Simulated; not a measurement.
# C₇H₁₄: single points with varied inputs

Aim: run C₇H₁₄ under a spread of inputs, and see what each costs and gives.

Method: the settings change from run to run; program: unnamed code, Gaussian basis.

### 1 The molecule

An earlier PBE0-D4 in a triple-zeta def2 set relaxation fixed the geometry.

SMILES `C[C@@H]1CC[C@@H](C)C1`, 21 atoms, charge 0, spin multiplicity 1.

Atoms are counted from 1 here; the program's logs count them from 0.

Bond lengths: C1–C2 1.516 Å, C1–H8 1.094 Å, C1–H9 1.093 Å, C1–H10 1.095 Å, C2–C3 1.530 Å, C2–C7 1.543 Å, C2–H11 1.097 Å, C3–C4 1.520 Å, C3–H12 1.093 Å, C3–H13 1.097 Å, C4–C5 1.530 Å, C4–H14 1.093 Å, C4–H15 1.097 Å, C5–C6 1.516 Å, C5–C7 1.543 Å, C5–H16 1.097 Å, C6–H17 1.094 Å, C6–H18 1.095 Å and more. Angles: C2–C1–H8 111.5°, C2–C1–H9 111.5°, C2–C1–H10 110.6°, H8–C1–H9 107.7°, H8–C1–H10 107.8°, H9–C1–H10 107.7°, C1–C2–C3 114.4°, C1–C2–C7 114.2°, C1–C2–H11 108.3°, C3–C2–C7 104.2°, C3–C2–H11 107.3°, C7–C2–H11 108.1°, C2–C3–C4 103.4°, C2–C3–H12 112.7°, C2–C3–H13 109.6°, C4–C3–H12 113.9°, C4–C3–H13 109.8°, H12–C3–H13 107.3° and more.

### 2 revPBE/def2-mTZVP

Options: atoms shaken by 0.03 Å, D4 dispersion.

in.yaml

```yaml
crystal:
  periodic: [false, false, false]
  atoms:
    - {symbol: C, position_ang: [0.301334, -2.537533, 0.408340]}
    - {symbol: C, position_ang: [0.303672, -1.039730, 0.624094]}
    - {symbol: C, position_ang: [-0.963652, -0.420968, 0.989249]}
    - {symbol: C, position_ang: [-0.909278, 1.021079, 0.634074]}
    - {symbol: C, position_ang: [-0.248830, 1.032774, -0.704777]}
    - {symbol: C, position_ang: [0.443960, 2.245744, -1.130915]}
    - {symbol: C, position_ang: [0.752926, -0.233506, -0.673543]}
    - {symbol: H, position_ang: [0.044894, -3.086084, 1.357613]}
    - {symbol: H, position_ang: [1.308735, -2.930548, 0.140111]}
    - {symbol: H, position_ang: [-0.345069, -2.801739, -0.377905]}
    - {symbol: H, position_ang: [1.066899, -0.763145, 1.415586]}
    - {symbol: H, position_ang: [-1.231922, -0.621328, 2.094948]}
    - {symbol: H, position_ang: [-1.837122, -0.898436, 0.463622]}
    - {symbol: H, position_ang: [-1.814838, 1.552543, 0.561757]}
    - {symbol: H, position_ang: [-0.220563, 1.577151, 1.313671]}
    - {symbol: H, position_ang: [-1.061485, 0.745996, -1.452332]}
    - {symbol: H, position_ang: [-0.219985, 3.096610, -1.120168]}
    - {symbol: H, position_ang: [1.258784, 2.558640, -0.436438]}
    - {symbol: H, position_ang: [0.878539, 2.154117, -2.087112]}
    - {symbol: H, position_ang: [1.796624, 0.127266, -0.627433]}
    - {symbol: H, position_ang: [0.655471, -0.915082, -1.578557]}
basis:
  gaussian: {orbitals: def2-mTZVP}
hamiltonian: {xc: {name: revPBE}, dispersion: d4}
```

Launch:

```console
> dft run in.yaml --threads 2 --pin off --events-out ev --progress --plain --max-ram 32768MiB --backend cpu
```

Log:

```text
Functional definition: revPBE
  name "revPBE"
  cite "Zhang & Yang, Phys. Rev. Lett. 80, 890 (1998) doi:10.1103/PhysRevLett.80.890"
  cite "Perdew, Burke & Ernzerhof, Phys. Rev. Lett. 77, 3865 (1996) doi:10.1103/PhysRevLett.77.3865"
  parameter kappa = 1.245
  parameter beta = 0.06672455060314922
  exchange = pbe_x(kappa = kappa, mu = beta*pi^2/3)
  correlation = pbe_c(beta = beta)
1904 factors; their error is unknown
mean field evaluation 1: about -7461.4029 eV, gradient 1.0e2 eV
mean field evaluation 2: about -7392.0550 eV, gradient 1.9e2 eV
mean field evaluation 4: about -7486.3943 eV, gradient 1.6e1 eV
mean field evaluation 8: about -7486.9775 eV, gradient 2.7e-1 eV
mean field evaluation 16: about -7486.8348 eV, gradient 3.6e-4 eV
mean field -7486.83482265 eV, -275.1361049734 hartree, gradient 6.0e-5 eV, S^2 0.000000; 0 other end points of the search recorded, 0 dependent functions left out
reference -7486.83489451 eV, -275.1361076142 hartree; 28, 28 occupied and 147, 147 virtual orbitals, 1904 factors
Total energy: -7488.45950044 eV, -275.1958107811 hartree
```

Wall time 3.2 s (2 threads of AMD EPYC 7R13, shared host); peak memory 0.29 GiB.

### 3 B97M-V/pcseg-2

in.yaml

```yaml
crystal:
  periodic: [false, false, false]
  atoms:
    - {symbol: C, position_ang: [0.339666, -2.524565, 0.442742]}
    - {symbol: C, position_ang: [0.345668, -1.019335, 0.622538]}
    - {symbol: C, position_ang: [-1.001213, -0.428424, 1.043697]}
    - {symbol: C, position_ang: [-0.882280, 1.035000, 0.652189]}
    - {symbol: C, position_ang: [-0.226589, 0.980702, -0.728959]}
    - {symbol: C, position_ang: [0.447096, 2.270785, -1.153071]}
    - {symbol: C, position_ang: [0.724035, -0.232364, -0.649952]}
    - {symbol: H, position_ang: [0.054212, -3.037062, 1.365602]}
    - {symbol: H, position_ang: [1.324365, -2.896522, 0.147216]}
    - {symbol: H, position_ang: [-0.372870, -2.816228, -0.335399]}
    - {symbol: H, position_ang: [1.070644, -0.769665, 1.406775]}
    - {symbol: H, position_ang: [-1.219717, -0.587284, 2.102702]}
    - {symbol: H, position_ang: [-1.807370, -0.902206, 0.469600]}
    - {symbol: H, position_ang: [-1.834761, 1.570939, 0.647026]}
    - {symbol: H, position_ang: [-0.219142, 1.554934, 1.354949]}
    - {symbol: H, position_ang: [-1.015355, 0.749790, -1.455262]}
    - {symbol: H, position_ang: [-0.262471, 3.102319, -1.182544]}
    - {symbol: H, position_ang: [1.244570, 2.536881, -0.451997]}
    - {symbol: H, position_ang: [0.894918, 2.180953, -2.146402]}
    - {symbol: H, position_ang: [1.767826, 0.093119, -0.611744]}
    - {symbol: H, position_ang: [0.628765, -0.861757, -1.539711]}
basis:
  gaussian: {orbitals: pcseg-2}
hamiltonian: {xc: {name: B97M-V}}
```

Launch:

```console
> dft run in.yaml --threads 2 --pin off --events-out ev --progress --plain --max-ram 32768MiB --backend cuda --devices 0, --max-vram 18GiB
```

Log (excerpt; [...] marks lines left out):

```text
Functional definition: B97M-V
  name "B97M-V"
  cite "Mardirossian & Head-Gordon, J. Chem. Phys. 142, 074111 (2015) doi:10.1063/1.4907719"
  cite "Becke, J. Chem. Phys. 107, 8554 (1997) doi:10.1063/1.475007"
  cite "Vydrov & Van Voorhis, J. Chem. Phys. 133, 244103 (2010) doi:10.1063/1.3521275"
  # Of w^i u^j: cxij and so on, Table III.
[...]
  gx(w, u) = cx00 + cx01*u + cx02*u^2 + (cx10 + cx11*u)*w
  gss(w, u) = css00 + css02*u^2 + css10*w + (css32*w^3 + css42*w^4)*u^2
  gos(w, u) = cos00 + cos01*u + cos03*u^3 + cos10*w + cos32*w^3*u^2
[...]
      + integral(e_c_pw_mod_opposite_spin*gos(b97_w_opposite, b97_u_opposite)) + vv10(b, c)
1848 factors; their error is unknown
[...]
mean field -7490.81490943 eV, -275.2823704648 hartree, gradient 4.6e-5 eV, S^2 0.000000; 0 other end points of the search recorded, 0 dependent functions left out
reference -7490.81500784 eV, -275.2823740812 hartree; 28, 28 occupied and 378, 378 virtual orbitals, 1848 factors
Total energy: -7490.81500784 eV, -275.2823740812 hartree
```

Wall time 6 s (1 × H100 (card shared with other runs) with 2 threads of AMD EPYC 7R13, shared host); peak host memory 0.99 GiB.

### 4 revPBE0/aug-pcseg-2

Set apart from the defaults: D3(BJ) dispersion.

in.yaml: that of step 3 with these lines changed.

```diff
@@ -25,3 +25,3 @@
 basis:
-  gaussian: {orbitals: pcseg-2}
-hamiltonian: {xc: {name: B97M-V}}
+  gaussian: {orbitals: aug-pcseg-2}
+hamiltonian: {xc: {name: revPBE0}, dispersion: d3bj}
```

Launched as before.

Log:

```text
Functional definition: revPBE0
  name "revPBE0"
  cite "Zhang & Yang, Phys. Rev. Lett. 80, 890 (1998) doi:10.1103/PhysRevLett.80.890"
  cite "Adamo & Barone, J. Chem. Phys. 110, 6158 (1999) doi:10.1063/1.478522"
  cite "Perdew, Burke & Ernzerhof, Phys. Rev. Lett. 77, 3865 (1996) doi:10.1103/PhysRevLett.77.3865"
  parameter a = 0.25
  parameter kappa = 1.245
  parameter beta = 0.06672455060314922
  exchange = (1 - a)*pbe_x(kappa = kappa, mu = beta*pi^2/3) + a*exact_x
  correlation = pbe_c(beta = beta)
2282 factors; their error is unknown
mean field evaluation 1: about -7468.7791 eV, gradient 8.8e1 eV
mean field evaluation 2: about -7450.1481 eV, gradient 1.2e2 eV
mean field evaluation 4: about -7487.6805 eV, gradient 7.0e0 eV
mean field evaluation 8: about -7487.7951 eV, gradient 8.5e-2 eV
mean field evaluation 16: about -7487.7459 eV, gradient 3.2e-5 eV
mean field -7487.74589619 eV, -275.1695863085 hartree, gradient 3.2e-5 eV, S^2 0.000000; 0 other end points of the search recorded, 1 dependent functions left out
reference -7487.74597662 eV, -275.1695892642 hartree; 28, 28 occupied and 615, 615 virtual orbitals, 2282 factors
Total energy: -7488.84404062 eV, -275.2099423720 hartree
```

It took 7 s on 1 × H100 (card shared with other runs) with 2 threads of AMD EPYC 7R13, shared host; peak host memory 1.2 GiB.

### 5 B3LYP5/cc-pVTZ-DK

Options: charge -1, multiplicity 2, atoms shaken by 0.15 Å.

in.yaml

```yaml
crystal:
  periodic: [false, false, false]
  atoms:
    - {symbol: C, position_ang: [-0.119335, -2.615059, 0.486803]}
    - {symbol: C, position_ang: [0.261112, -0.746339, 0.703311]}
    - {symbol: C, position_ang: [-1.148656, -0.487199, 1.317223]}
    - {symbol: C, position_ang: [-0.868885, 1.024843, 0.655372]}
    - {symbol: C, position_ang: [-0.292200, 1.067003, -0.923682]}
    - {symbol: C, position_ang: [0.298222, 2.109619, -0.772081]}
    - {symbol: C, position_ang: [0.761672, -0.277575, -0.683269]}
    - {symbol: H, position_ang: [0.225977, -3.199521, 1.373897]}
    - {symbol: H, position_ang: [1.168845, -2.998961, 0.033396]}
    - {symbol: H, position_ang: [-0.225828, -2.696383, -0.553761]}
    - {symbol: H, position_ang: [0.906015, -0.655257, 1.400917]}
    - {symbol: H, position_ang: [-1.475347, -0.559973, 2.138827]}
    - {symbol: H, position_ang: [-1.945896, -0.969471, 0.378206]}
    - {symbol: H, position_ang: [-1.980368, 1.660409, 0.685937]}
    - {symbol: H, position_ang: [-0.183944, 1.593227, 1.300352]}
    - {symbol: H, position_ang: [-1.024318, 0.689361, -1.359209]}
    - {symbol: H, position_ang: [-0.432820, 3.131810, -1.051785]}
    - {symbol: H, position_ang: [1.125614, 2.486225, -0.181395]}
    - {symbol: H, position_ang: [1.059583, 2.212469, -2.215767]}
    - {symbol: H, position_ang: [1.264719, -0.043618, -0.681681]}
    - {symbol: H, position_ang: [0.645280, -0.789869, -1.561652]}
basis:
  gaussian: {orbitals: cc-pVTZ-DK}
total_charge: -1
magnetization: {spin_polarized: true, initial_magnetization: 1}
hamiltonian: {xc: {name: B3LYP5}}
output: {forces: true}
```

Launched as before.

Log (excerpt; [...] marks lines left out):

```text
Functional definition: B3LYP5
  name "B3LYP5"
  cite "Stephens, Devlin, Chabalowski & Frisch, J. Phys. Chem. 98, 11623 (1994) doi:10.1021/j100096a001"
  cite "Becke, Phys. Rev. A 38, 3098 (1988) doi:10.1103/PhysRevA.38.3098"
  cite "Lee, Yang & Parr, Phys. Rev. B 37, 785 (1988) doi:10.1103/PhysRevB.37.785"
  cite "Vosko, Wilk & Nusair, Can. J. Phys. 58, 1200 (1980) doi:10.1139/p80-159"
[...]
1995 factors; their error is unknown
[...]
mean field -7455.00123701 eV, -273.9662422788 hartree, gradient 2.8e-6 eV, S^2 0.753227; 8 other end points of the search recorded, 0 dependent functions left out
[...]
reference -7455.00158678 eV, -273.9662551326 hartree; 29, 28 occupied and 377, 378 virtual orbitals, 1995 factors
Total energy: -7455.00158678 eV, -273.9662551326 hartree
Relativity: scalar
Atom 0 at    -0.119335    -2.615059     0.486803 Å, force     6.645817     2.004669     1.499342 eV/Å
[...]
Atom 11 at    -1.475347    -0.559973     2.138827 Å, force    -3.693281    -1.238811    11.508495 eV/Å
Atom 12 at    -1.945896    -0.969471     0.378206 Å, force     1.717555     1.273234     3.257856 eV/Å
Atom 13 at    -1.980368     1.660409     0.685937 Å, force     2.711791    -1.034041    -0.170279 eV/Å
Atom 14 at    -0.183944     1.593227     1.300352 Å, force    -0.267032    -0.245708    -0.123392 eV/Å
Atom 15 at    -1.024318     0.689361    -1.359209 Å, force    -6.259662    -1.875594    -5.138319 eV/Å
Atom 16 at    -0.432820     3.131810    -1.051785 Å, force     2.071839    -2.323373     0.951283 eV/Å
Atom 17 at     1.125614     2.486225    -0.181395 Å, force    -0.253568    -0.853347     0.202344 eV/Å
Atom 18 at     1.059583     2.212469    -2.215767 Å, force     0.027158     0.184992     0.491738 eV/Å
Atom 19 at     1.264719    -0.043618    -0.681681 Å, force   104.764415    48.539584     1.359377 eV/Å
Atom 20 at     0.645280    -0.789869    -1.561652 Å, force    -0.645848    -2.101994    -1.480982 eV/Å
Dipole moment:    -0.332286    -0.440010     0.925107 e Å
```

It took 19 s on 1 × H100 (card shared with other runs) with 2 threads of AMD EPYC 7R13, shared host; peak host memory 1 GiB.

Largest force 115.471 eV/Å, ⟨S²⟩ 0.753.

(Continued in part 2 of 2.)
